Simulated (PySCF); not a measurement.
# Germanium difluoride (GeF₂): electronic excitations at several levels of theory

How much do the electronic excitations of Germanium difluoride (GeF₂) (`[F][Ge][F]`) depend on the level of theory, and what does each level cost?

Computed with PySCF 2.14.0, with density-fitted response routines of our own, on a single molecule in the gas phase. Atoms count from 0, in the outputs and in this text.

**Experimental background.**

From NIST CCCBDB Release 22 (SRD 101), experimental dipoles, for the gas: dipole moment 2.61 D.

The results are compared with them further down.

## 1. Starting geometry

3 atoms, charge 0, multiplicity 1; geometry from: GFN2-xTB.

Bonds of the start (Å): F0–Ge1 1.80, Ge1–F2 1.80.

## 2. Geometry optimisation at PBE0-D3(BJ)/def2-SVP

What the job is given:

```
{"job": {"xc": "PBE0", "basis": "def2-SVP", "d3": "d3bj", "grid": 1, "kind": "geom"}, "charge": 0, "multiplicity": 1}
F     -1.312270    -0.414160    -0.003300
Ge     0.005220     0.811440    -0.026020
F      1.330010    -0.402350     0.004220
```

Log:

```text
step   0  E = -2275.88671683  max force = 0.037571
step   1  E = -2275.88935879  max force = 0.001610
step   2  E = -2275.88937048  max force = 0.000152
optimisation converged
```

Run time: 2.9 s. Hardware: 1 thread, shared host.

The steps of the relaxation:

```csv
step,energy from step 0 (eV),largest force component (eV/Å)
0,0.0000,1.9320
1,-0.0719,0.0828
2,-0.0722,0.0078
```

Distances of close pairs at the start and the end, largest changes first:

```csv
bond,before (Å),after (Å),change (Å)
F0–Ge1,1.800,1.747,-0.052
Ge1–F2,1.797,1.747,-0.050
```

The end geometry stands in the next job.

```csv
at the end point,value
point group (found at 0.08 Å tolerance),C2v
"rotational constants (GHz, main isotopes)","15.072, 7.749, 5.118"
dipole moment (D),2.34
```

## 3. TDDFT and polarisability: HF/def2-SVPD

What the job is given:

```
{"job": {"kind": "uv", "xc": "HF", "basis": "def2-SVPD", "ip": true}, "charge": 0, "multiplicity": 1}
F     -1.300951    -0.392139    -0.003794
Ge     0.004594     0.768745    -0.023874
F      1.319317    -0.381676     0.002568
```

Level: TDDFT HF/def2-SVPD, vertical, gas phase, core orbitals frozen in the response.

Log:

```text
final grid: 36248 points
cycle   1  E = -2273.8135121355  dE = -8.412e-01  |g| = 6.785e-01  |ddm| = 2.100e+00
cycle   2  E = -2273.8669867499  dE = -5.347e-02  |g| = 5.057e-01  |ddm| = 9.560e-01
cycle   3  E = -2273.9066104556  dE = -3.962e-02  |g| = 3.284e-02  |ddm| = 3.097e-01
cycle   4  E = -2273.9072586851  dE = -6.482e-04  |g| = 1.031e-02  |ddm| = 1.073e-01
cycle   5  E = -2273.9073340517  dE = -7.537e-05  |g| = 2.656e-03  |ddm| = 4.290e-02
cycle   6  E = -2273.9073399036  dE = -5.852e-06  |g| = 6.589e-04  |ddm| = 1.193e-02
cycle   7  E = -2273.9073402088  dE = -3.052e-07  |g| = 1.553e-04  |ddm| = 2.224e-03
cycle   8  E = -2273.9073402164  dE = -7.586e-09  |g| = 5.408e-05  |ddm| = 2.513e-04
cycle   9  E = -2273.9073402172  dE = -7.813e-10  |g| = 9.601e-06  |ddm| = 7.911e-05
converged SCF energy = -2273.9073402172

Static polarisability (au): isotropic 27.846, principal 26.447 27.660 29.431

Singlet excitations
state   eV       nm        f      main configurations
  1   5.8585    211.6   0.20227   H->L 0.98
  2   8.5161    145.6   0.44322   H->L+2 0.95
  3   9.1714    135.2   0.47612   H->L+3 0.92
  4   9.6217    128.9   0.00115   H->L+1 0.96
  5   9.9751    124.3   0.00000   H-1->L 0.93
  6  10.7655    115.2   0.06528   H-2->L 0.89
  7  11.0466    112.2   0.02253   H-4->L 0.90
  8  11.1399    111.3   0.00000   H-5->L 0.70, H->L+6 0.25
  9  11.3481    109.3   0.03353   H-3->L 0.85
 10  11.6945    106.0   0.07277   H->L+7 0.93

Triplet excitations (Tamm-Dancoff, eV): 2.9890 5.9140 7.4596 8.8347
Vertical ionisation energy (delta-SCF) = 11.0461 eV
```

Run time: 1.4 s. Hardware: 1 thread, shared host.

Frontier orbitals and where they lie:

```csv
orbital,eV,atoms
HOMO−3,-17.69,"F0 46 %, F2 46 %, Ge1 7 %"
HOMO−2,-17.07,"F2 48 %, F0 48 %"
HOMO−1,-16.81,"F2 49 %, F0 49 %"
HOMO,-11.89,"Ge1 69 %, F2 15 %, F0 15 %"
LUMO,0.34,"Ge1 78 %, F0 11 %, F2 11 %"
LUMO+1,2.34,"Ge1 90 %, F0 5 %, F2 5 %"
LUMO+2,2.58,"Ge1 72 %, F2 14 %, F0 14 %"
```

With each of the 10 states as a Gaussian band of 0.4 eV half-width at 1/e, the curve within the window shown has maxima at 211 nm (ε 8,200), 144 nm (ε 20,000), 136 nm (ε 21,000), 113 nm (ε 3,600), 107 nm (ε 3,900) L/(mol cm). Beyond the last state computed it falls off for lack of states. The curve at chosen wavelengths:

(nm, ε (L/mol/cm)): (103, 1782), (108, 3756), (114, 3554), (119, 1146), (124, 434), (129, 6718), (135, 20627), (140, 19005), (145, 19389), (151, 9315), (156, 2083), (161, 235), (166, 15), (172, 0), (177, 3), (182, 33), (187, 224), (193, 1208), (198, 3139), (203, 5747), (209, 7987), (214, 7909), (219, 6272), (224, 4103), (230, 1982), (235, 924)

Ground-state properties from the same run:

```csv
property,computed,measured
dipole moment (D),2.79,2.61
polarisability (Å³),4.13,–
HOMO–LUMO gap (eV),12.23,–
−ε(HOMO) (eV),11.89,–
```

Measured: gas; NIST CCCBDB Release 22 (SRD 101), experimental dipoles.

## 4. Ultraviolet spectrum: LDA/def2-SVPD

What the job is given:

```
{"job": {"kind": "uv", "xc": "LDA", "basis": "def2-SVPD", "ip": true}, "charge": 0, "multiplicity": 1}
F     -1.300951    -0.392139    -0.003794
Ge     0.004594     0.768745    -0.023874
F      1.319317    -0.381676     0.002568
```

Method: TDDFT LDA/def2-SVPD, vertical, gas phase, core orbitals frozen in the response.

Log:

```text
coarse grid: 18016 points
cycle   1  E = -2271.8321233066  dE = -4.559e-01  |g| = 9.135e-01  |ddm| = 1.946e+00
cycle   2  E = -2270.5876236947  dE =  1.244e+00  |g| = 2.777e+00  |ddm| = 2.696e+00
cycle   3  E = -2271.9567468970  dE = -1.369e+00  |g| = 2.724e-01  |ddm| = 1.990e+00
cycle   4  E = -2271.9656345230  dE = -8.888e-03  |g| = 9.048e-02  |ddm| = 2.770e-01
cycle   5  E = -2271.9666430929  dE = -1.009e-03  |g| = 1.882e-02  |ddm| = 5.845e-02
cycle   6  E = -2271.9667343883  dE = -9.130e-05  |g| = 2.927e-03  |ddm| = 2.657e-02
cycle   7  E = -2271.9667359500  dE = -1.562e-06  |g| = 5.085e-04  |ddm| = 2.414e-03
final grid: 36248 points
cycle   8  E = -2271.9666854322  dE =  3.261e-08  |g| = 1.107e-03  |ddm| = 1.584e-03
cycle   9  E = -2271.9666840166  dE =  1.416e-06  |g| = 3.034e-03  |ddm| = 2.855e-03
cycle  10  E = -2271.9666856543  dE = -1.638e-06  |g| = 1.405e-04  |ddm| = 2.048e-03
cycle  11  E = -2271.9666856573  dE = -3.006e-09  |g| = 6.027e-05  |ddm| = 1.397e-04
cycle  12  E = -2271.9666856579  dE = -6.094e-10  |g| = 1.304e-05  |ddm| = 5.051e-05
converged SCF energy = -2271.9666856579

Static polarisability (au): isotropic 30.480, principal 27.016 30.900 33.523

Singlet excitations
state   eV       nm        f      main configurations
  1   5.2178    237.6   0.07804   H->L 0.96
  2   5.8845    210.7   0.00000   H-1->L 1.00
  3   6.7619    183.4   0.00110   H-2->L 0.86, H->L+1 0.11
  4   7.0210    176.6   0.02248   H-3->L 0.97
  5   7.5202    164.9   0.00051   H-4->L 0.87, H->L+2 0.09
  6   7.8231    158.5   0.00000   H-5->L 1.00
  7   8.0538    153.9   0.29799   H->L+1 0.79, H-1->L+2 0.08
  8   8.2275    150.7   0.21125   H->L+2 0.74, H-1->L+1 0.18
  9   8.6565    143.2   0.09301   H-1->L+1 0.74, H->L+2 0.12
 10   8.7427    141.8   0.05772   H->L+3 0.96

Triplet excitations (Tamm-Dancoff, eV): 3.8223 5.7362 5.9986 6.4187
Vertical ionisation energy (delta-SCF) = 11.8901 eV
Vertical electron affinity (delta-SCF) = 0.4843 eV
```

Run time: 5.4 s. Hardware: 1 thread, shared host.

Key values: HOMO -8.08 eV, LUMO -3.76 eV; lowest singlet 5.22 eV.

## 5. Excited states and response: PBE/def2-SVPD

What the job is given:

```
{"job": {"kind": "uv", "xc": "PBE", "basis": "def2-SVPD", "ip": true}, "charge": 0, "multiplicity": 1}
F     -1.300951    -0.392139    -0.003794
Ge     0.004594     0.768745    -0.023874
F      1.319317    -0.381676     0.002568
```

Method: TDDFT PBE/def2-SVPD, vertical, gas phase, core orbitals frozen in the response.

Log:

```text
coarse grid: 18016 points
cycle   1  E = -2275.7248506568  dE = -4.416e-01  |g| = 9.358e-01  |ddm| = 1.958e+00
cycle   2  E = -2274.3141664075  dE =  1.411e+00  |g| = 2.912e+00  |ddm| = 2.789e+00
cycle   3  E = -2275.8648081773  dE = -1.551e+00  |g| = 2.328e-01  |ddm| = 2.058e+00
cycle   4  E = -2275.8709171828  dE = -6.109e-03  |g| = 1.040e-01  |ddm| = 2.719e-01
cycle   5  E = -2275.8722353576  dE = -1.318e-03  |g| = 1.904e-02  |ddm| = 6.875e-02
cycle   6  E = -2275.8723306301  dE = -9.527e-05  |g| = 3.195e-03  |ddm| = 2.737e-02
cycle   7  E = -2275.8723324562  dE = -1.826e-06  |g| = 7.020e-04  |ddm| = 2.557e-03
final grid: 36248 points
cycle   8  E = -2275.8723207797  dE =  4.012e-07  |g| = 1.814e-03  |ddm| = 1.954e-03
cycle   9  E = -2275.8723169742  dE =  3.805e-06  |g| = 4.941e-03  |ddm| = 4.613e-03
cycle  10  E = -2275.8723213712  dE = -4.397e-06  |g| = 1.834e-04  |ddm| = 3.374e-03
cycle  11  E = -2275.8723213768  dE = -5.598e-09  |g| = 4.237e-05  |ddm| = 1.451e-04
cycle  12  E = -2275.8723213770  dE = -2.738e-10  |g| = 9.461e-06  |ddm| = 4.252e-05
converged SCF energy = -2275.8723213770

Static polarisability (au): isotropic 30.917, principal 27.549 31.302 33.900

Singlet excitations
state   eV       nm        f      main configurations
  1   5.1948    238.7   0.08157   H->L 0.96
  2   5.8824    210.8   0.00000   H-1->L 1.00
  3   6.7231    184.4   0.00061   H-2->L 0.86, H->L+1 0.12
  4   6.9903    177.4   0.02270   H-3->L 0.97
  5   7.4484    166.5   0.00020   H-4->L 0.87, H->L+2 0.09
  6   7.7713    159.5   0.00000   H-5->L 1.00
  7   7.9781    155.4   0.29946   H->L+1 0.79, H-2->L 0.08
  8   8.1665    151.8   0.20643   H->L+2 0.74, H-1->L+1 0.18
  9   8.5153    145.6   0.00596   H->L+3 0.85, H-1->L+1 0.12
 10   8.6395    143.5   0.15554   H-1->L+1 0.67, H->L+3 0.14, H->L+2 0.09

Triplet excitations (Tamm-Dancoff, eV): 3.6315 5.7189 5.9545 6.2001
Vertical ionisation energy (delta-SCF) = 11.5725 eV
Vertical electron affinity (delta-SCF) = 0.3818 eV
```

It took 8 s on 1 thread, shared host.

This run: HOMO -7.85 eV, LUMO -3.52 eV; lowest singlet 5.19 eV.

## 6. Excited states and response: B3LYP/def2-SVPD

What the job is given:

```
{"job": {"kind": "uv", "xc": "B3LYP", "basis": "def2-SVPD", "ip": true}, "charge": 0, "multiplicity": 1}
F     -1.300951    -0.392139    -0.003794
Ge     0.004594     0.768745    -0.023874
F      1.319317    -0.381676     0.002568
```

Method: TDDFT B3LYP/def2-SVPD, vertical, gas phase, core orbitals frozen in the response.

Log:

```text
coarse grid: 18016 points
cycle   1  E = -2276.2739814680  dE = -5.128e-01  |g| = 8.923e-01  |ddm| = 1.898e+00
cycle   2  E = -2275.6771683505  dE =  5.968e-01  |g| = 2.067e+00  |ddm| = 2.185e+00
cycle   3  E = -2276.4121286701  dE = -7.350e-01  |g| = 1.184e-01  |ddm| = 1.409e+00
cycle   4  E = -2276.4134866915  dE = -1.358e-03  |g| = 5.460e-02  |ddm| = 1.411e-01
cycle   5  E = -2276.4138164860  dE = -3.298e-04  |g| = 5.194e-03  |ddm| = 3.834e-02
cycle   6  E = -2276.4138230558  dE = -6.570e-06  |g| = 5.986e-04  |ddm| = 6.134e-03
final grid: 36248 points
cycle   7  E = -2276.4138319659  dE = -7.695e-08  |g| = 7.792e-04  |ddm| = 1.697e-03
cycle   8  E = -2276.4138317463  dE =  2.196e-07  |g| = 1.384e-03  |ddm| = 1.418e-03
cycle   9  E = -2276.4138320676  dE = -3.214e-07  |g| = 9.128e-05  |ddm| = 8.949e-04
cycle  10  E = -2276.4138320688  dE = -1.147e-09  |g| = 1.477e-05  |ddm| = 7.486e-05
cycle  11  E = -2276.4138320688  dE = -2.319e-11  |g| = 5.868e-06  |ddm| = 1.411e-05
converged SCF energy = -2276.4138320688

Static polarisability (au): isotropic 29.607, principal 26.840 29.730 32.251

Singlet excitations
state   eV       nm        f      main configurations
  1   5.4317    228.3   0.10349   H->L 0.97
  2   6.6241    187.2   0.00000   H-1->L 1.00
  3   7.3510    168.7   0.00317   H-2->L 0.79, H->L+1 0.19
  4   7.7091    160.8   0.01871   H-4->L 0.98
  5   8.0684    153.7   0.01282   H-3->L 0.75, H->L+2 0.23
  6   8.2983    149.4   0.35748   H->L+1 0.76, H-2->L 0.16
  7   8.3878    147.8   0.00000   H-5->L 0.99
  8   8.6095    144.0   0.32832   H->L+2 0.70, H-3->L 0.18
  9   8.9201    139.0   0.02425   H->L+3 0.96
 10   9.3980    131.9   0.05908   H-1->L+1 0.91

Triplet excitations (Tamm-Dancoff, eV): 3.7287 6.3914 6.4737 6.6356
Vertical ionisation energy (delta-SCF) = 11.8856 eV
Vertical electron affinity (delta-SCF) = 0.4985 eV
```

It took 6.2 s on 1 thread, shared host.

In short: HOMO -8.97 eV, LUMO -2.99 eV; lowest singlet 5.43 eV.

## 7. Excited states and response: PBE0/def2-SVPD

What the job is given:

```
{"job": {"kind": "uv", "xc": "PBE0", "basis": "def2-SVPD", "ip": true}, "charge": 0, "multiplicity": 1}
F     -1.300951    -0.392139    -0.003794
Ge     0.004594     0.768745    -0.023874
F      1.319317    -0.381676     0.002568
```

With the program's defaults for keys left out, this is: TDDFT PBE0/def2-SVPD, vertical, gas phase, core orbitals frozen in the response.

Log:

```text
coarse grid: 18016 points
cycle   1  E = -2275.7875012411  dE = -5.430e-01  |g| = 8.336e-01  |ddm| = 1.991e+00
cycle   2  E = -2275.3978123973  dE =  3.897e-01  |g| = 1.732e+00  |ddm| = 1.991e+00
cycle   3  E = -2275.9114676827  dE = -5.137e-01  |g| = 8.624e-02  |ddm| = 1.193e+00
cycle   4  E = -2275.9121748674  dE = -7.072e-04  |g| = 4.094e-02  |ddm| = 1.046e-01
cycle   5  E = -2275.9123562255  dE = -1.814e-04  |g| = 2.887e-03  |ddm| = 3.096e-02
cycle   6  E = -2275.9123580538  dE = -1.828e-06  |g| = 3.327e-04  |ddm| = 2.828e-03
final grid: 36248 points
cycle   7  E = -2275.9123442622  dE = -1.104e-07  |g| = 2.626e-04  |ddm| = 1.247e-03
cycle   8  E = -2275.9123442617  dE =  4.866e-10  |g| = 2.604e-04  |ddm| = 3.374e-04
cycle   9  E = -2275.9123442709  dE = -9.263e-09  |g| = 9.087e-05  |ddm| = 1.974e-04
cycle  10  E = -2275.9123442723  dE = -1.336e-09  |g| = 1.212e-05  |ddm| = 6.500e-05
cycle  11  E = -2275.9123442723  dE = -1.364e-11  |g| = 3.763e-06  |ddm| = 1.237e-05
converged SCF energy = -2275.9123442723

Static polarisability (au): isotropic 29.558, principal 27.173 29.448 32.054

Singlet excitations
state   eV       nm        f      main configurations
  1   5.4480    227.6   0.11433   H->L 0.98
  2   6.8729    180.4   0.00000   H-1->L 1.00
  3   7.5494    164.2   0.01452   H-2->L 0.73, H->L+1 0.26
  4   7.9551    155.9   0.01805   H-4->L 0.98
  5   8.2351    150.6   0.04098   H-3->L 0.64, H->L+2 0.34
  6   8.3929    147.7   0.37020   H->L+1 0.69, H-2->L 0.23
  7   8.6345    143.6   0.00000   H-5->L 0.99
  8   8.7519    141.7   0.33163   H->L+2 0.57, H-3->L 0.30
  9   9.0522    137.0   0.02215   H->L+3 0.94
 10   9.6485    128.5   0.04805   H-1->L+1 0.92

Triplet excitations (Tamm-Dancoff, eV): 3.5629 6.2527 6.7165 6.8621
Vertical ionisation energy (delta-SCF) = 11.7506 eV
Vertical electron affinity (delta-SCF) = 0.5348 eV
```

It took 6.2 s on 1 thread, shared host.

This run: HOMO -9.12 eV, LUMO -2.73 eV; lowest singlet 5.45 eV.

## 8. TDDFT and polarisability: BHandHLYP/def2-SVPD

What the job is given:

```
{"job": {"kind": "uv", "xc": "BHandHLYP", "basis": "def2-SVPD", "ip": true}, "charge": 0, "multiplicity": 1}
F     -1.300951    -0.392139    -0.003794
Ge     0.004594     0.768745    -0.023874
F      1.319317    -0.381676     0.002568
```

Method: TDDFT BHandHLYP/def2-SVPD, vertical, gas phase, core orbitals frozen in the response.

Log:

```text
coarse grid: 18016 points
cycle   1  E = -2276.1525836190  dE = -6.350e-01  |g| = 7.927e-01  |ddm| = 1.934e+00
cycle   2  E = -2276.0473869134  dE =  1.052e-01  |g| = 1.166e+00  |ddm| = 1.534e+00
cycle   3  E = -2276.2694403225  dE = -2.221e-01  |g| = 3.775e-02  |ddm| = 7.614e-01
cycle   4  E = -2276.2696564483  dE = -2.161e-04  |g| = 2.173e-02  |ddm| = 7.339e-02
cycle   5  E = -2276.2697100056  dE = -5.356e-05  |g| = 3.009e-03  |ddm| = 1.987e-02
cycle   6  E = -2276.2697124585  dE = -2.453e-06  |g| = 6.281e-04  |ddm| = 5.593e-03
final grid: 36248 points
cycle   7  E = -2276.2697261975  dE = -1.846e-07  |g| = 5.847e-04  |ddm| = 1.918e-03
cycle   8  E = -2276.2697261841  dE =  1.345e-08  |g| = 7.230e-04  |ddm| = 7.817e-04
cycle   9  E = -2276.2697262630  dE = -7.888e-08  |g| = 3.978e-05  |ddm| = 4.722e-04
cycle  10  E = -2276.2697262638  dE = -8.495e-10  |g| = 2.476e-05  |ddm| = 1.045e-04
converged SCF energy = -2276.2697262638

Static polarisability (au): isotropic 28.422, principal 26.654 27.993 30.619

Singlet excitations
state   eV       nm        f      main configurations
  1   5.6741    218.5   0.14095   H->L 0.98
  2   7.8641    157.7   0.00000   H-1->L 0.98
  3   8.1848    151.5   0.17398   H->L+1 0.69, H-2->L 0.30
  4   8.7765    141.3   0.27137   H->L+2 0.45, H->L+3 0.38, H-3->L 0.15
  5   8.9089    139.2   0.26085   H-2->L 0.65, H->L+1 0.28
  6   8.9430    138.6   0.01564   H-4->L 0.97
  7   9.3510    132.6   0.06914   H->L+3 0.60, H->L+2 0.33
  8   9.4545    131.1   0.12001   H-3->L 0.73, H->L+2 0.20
  9   9.4584    131.1   0.00000   H-5->L 0.97
 10  10.6292    116.6   0.02652   H-1->L+1 0.90

Triplet excitations (Tamm-Dancoff, eV): 3.6245 6.3956 7.4732 7.7246
Vertical ionisation energy (delta-SCF) = 11.9102 eV
Vertical electron affinity (delta-SCF) = 0.5189 eV
```

Run time: 6.4 s. Hardware: 1 thread, shared host.

This run: HOMO -10.31 eV, LUMO -1.92 eV; lowest singlet 5.67 eV.

## 9. Ultraviolet spectrum: CAM-B3LYP/def2-SVPD

What the job is given:

```
{"job": {"kind": "uv", "xc": "CAM-B3LYP", "basis": "def2-SVPD", "ip": true}, "charge": 0, "multiplicity": 1}
F     -1.300951    -0.392139    -0.003794
Ge     0.004594     0.768745    -0.023874
F      1.319317    -0.381676     0.002568
```

With the program's defaults for keys left out, this is: TDDFT CAM-B3LYP/def2-SVPD, vertical, gas phase, core orbitals frozen in the response.

Log:

```text
coarse grid: 18016 points
cycle   1  E = -2276.3141342043  dE = -6.099e-01  |g| = 8.614e-01  |ddm| = 1.863e+00
cycle   2  E = -2276.1228774980  dE =  1.913e-01  |g| = 1.434e+00  |ddm| = 1.713e+00
cycle   3  E = -2276.4458884958  dE = -3.230e-01  |g| = 6.533e-02  |ddm| = 8.950e-01
cycle   4  E = -2276.4463025924  dE = -4.141e-04  |g| = 3.030e-02  |ddm| = 8.617e-02
cycle   5  E = -2276.4464140223  dE = -1.114e-04  |g| = 2.807e-03  |ddm| = 2.440e-02
cycle   6  E = -2276.4464165983  dE = -2.576e-06  |g| = 6.179e-04  |ddm| = 6.364e-03
final grid: 36248 points
cycle   7  E = -2276.4463948163  dE = -2.598e-07  |g| = 6.203e-04  |ddm| = 2.540e-03
cycle   8  E = -2276.4463947809  dE =  3.542e-08  |g| = 8.565e-04  |ddm| = 8.698e-04
cycle   9  E = -2276.4463948890  dE = -1.081e-07  |g| = 4.463e-05  |ddm| = 5.332e-04
cycle  10  E = -2276.4463948899  dE = -9.300e-10  |g| = 2.814e-05  |ddm| = 1.331e-04
converged SCF energy = -2276.4463948899

Static polarisability (au): isotropic 29.258, principal 26.760 29.191 31.823

Singlet excitations
state   eV       nm        f      main configurations
  1   5.5107    225.0   0.11433   H->L 0.98
  2   7.0874    174.9   0.00000   H-1->L 0.99
  3   7.7428    160.1   0.02866   H-2->L 0.65, H->L+1 0.33
  4   8.2056    151.1   0.01743   H-4->L 0.98
  5   8.4431    146.8   0.10015   H-3->L 0.45, H->L+2 0.36, H->L+3 0.17
  6   8.4907    146.0   0.35910   H->L+1 0.63, H-2->L 0.30
  7   8.8167    140.6   0.00000   H-5->L 0.98
  8   8.9005    139.3   0.29739   H-3->L 0.47, H->L+3 0.24, H->L+2 0.20
  9   9.1573    135.4   0.00902   H->L+3 0.56, H->L+2 0.42
 10   9.9221    125.0   0.04496   H-1->L+1 0.90

Triplet excitations (Tamm-Dancoff, eV): 3.6901 6.4008 6.9337 7.0805
Vertical ionisation energy (delta-SCF) = 11.9963 eV
Vertical electron affinity (delta-SCF) = 0.5646 eV
```

It took 7.6 s on 1 thread, shared host.

In short: HOMO -10.55 eV, LUMO -1.70 eV; lowest singlet 5.51 eV.

## 10. TDDFT and polarisability: wB97X-D/def2-SVPD

What the job is given:

```
{"job": {"kind": "uv", "xc": "wB97X-D", "basis": "def2-SVPD", "ip": true}, "charge": 0, "multiplicity": 1}
F     -1.300951    -0.392139    -0.003794
Ge     0.004594     0.768745    -0.023874
F      1.319317    -0.381676     0.002568
```

Level: TDDFT wB97X-D/def2-SVPD, vertical, gas phase, core orbitals frozen in the response.

Log:

```text
coarse grid: 18016 points
cycle   1  E = -2276.2370472741  dE = -6.463e-01  |g| = 8.568e-01  |ddm| = 1.919e+00
cycle   2  E = -2276.1148164996  dE =  1.222e-01  |g| = 1.286e+00  |ddm| = 1.623e+00
cycle   3  E = -2276.3709815800  dE = -2.562e-01  |g| = 4.403e-02  |ddm| = 7.824e-01
cycle   4  E = -2276.3712270153  dE = -2.454e-04  |g| = 2.474e-02  |ddm| = 7.121e-02
cycle   5  E = -2276.3713066494  dE = -7.963e-05  |g| = 3.372e-03  |ddm| = 2.604e-02
cycle   6  E = -2276.3713113666  dE = -4.717e-06  |g| = 9.157e-04  |ddm| = 1.071e-02
final grid: 36248 points
cycle   7  E = -2276.3710062155  dE = -4.123e-07  |g| = 1.478e-03  |ddm| = 5.081e-03
cycle   8  E = -2276.3710060391  dE =  1.764e-07  |g| = 1.940e-03  |ddm| = 2.035e-03
cycle   9  E = -2276.3710065987  dE = -5.596e-07  |g| = 6.610e-05  |ddm| = 1.182e-03
cycle  10  E = -2276.3710066032  dE = -4.479e-09  |g| = 3.908e-05  |ddm| = 4.725e-04
cycle  11  E = -2276.3710066035  dE = -3.565e-10  |g| = 6.410e-06  |ddm| = 1.051e-04
converged SCF energy = -2276.3710066035

Static polarisability (au): isotropic 29.363, principal 26.938 29.425 31.726

Singlet excitations
state   eV       nm        f      main configurations
  1   5.5063    225.2   0.11632   H->L 0.98
  2   7.0646    175.5   0.00000   H-1->L 0.99
  3   7.7290    160.4   0.02405   H-2->L 0.68, H->L+1 0.31
  4   8.1646    151.9   0.01808   H-4->L 0.98
  5   8.4052    147.5   0.09754   H-3->L 0.48, H->L+2 0.47
  6   8.5082    145.7   0.37288   H->L+1 0.65, H-2->L 0.27
  7   8.8051    140.8   0.00000   H-5->L 0.98
  8   8.8651    139.9   0.32291   H-3->L 0.42, H->L+2 0.32, H->L+3 0.18
  9   9.2537    134.0   0.00015   H->L+3 0.77, H->L+2 0.18
 10   9.9578    124.5   0.04184   H-1->L+1 0.91

Triplet excitations (Tamm-Dancoff, eV): 3.9089 6.6579 6.9281 7.1052
Vertical ionisation energy (delta-SCF) = 11.9400 eV
Vertical electron affinity (delta-SCF) = 0.4357 eV
```

It took 7.1 s on 1 thread, shared host.

In short: HOMO -10.99 eV, LUMO -0.95 eV; lowest singlet 5.51 eV.

(Part 1 of 2 ends here.)
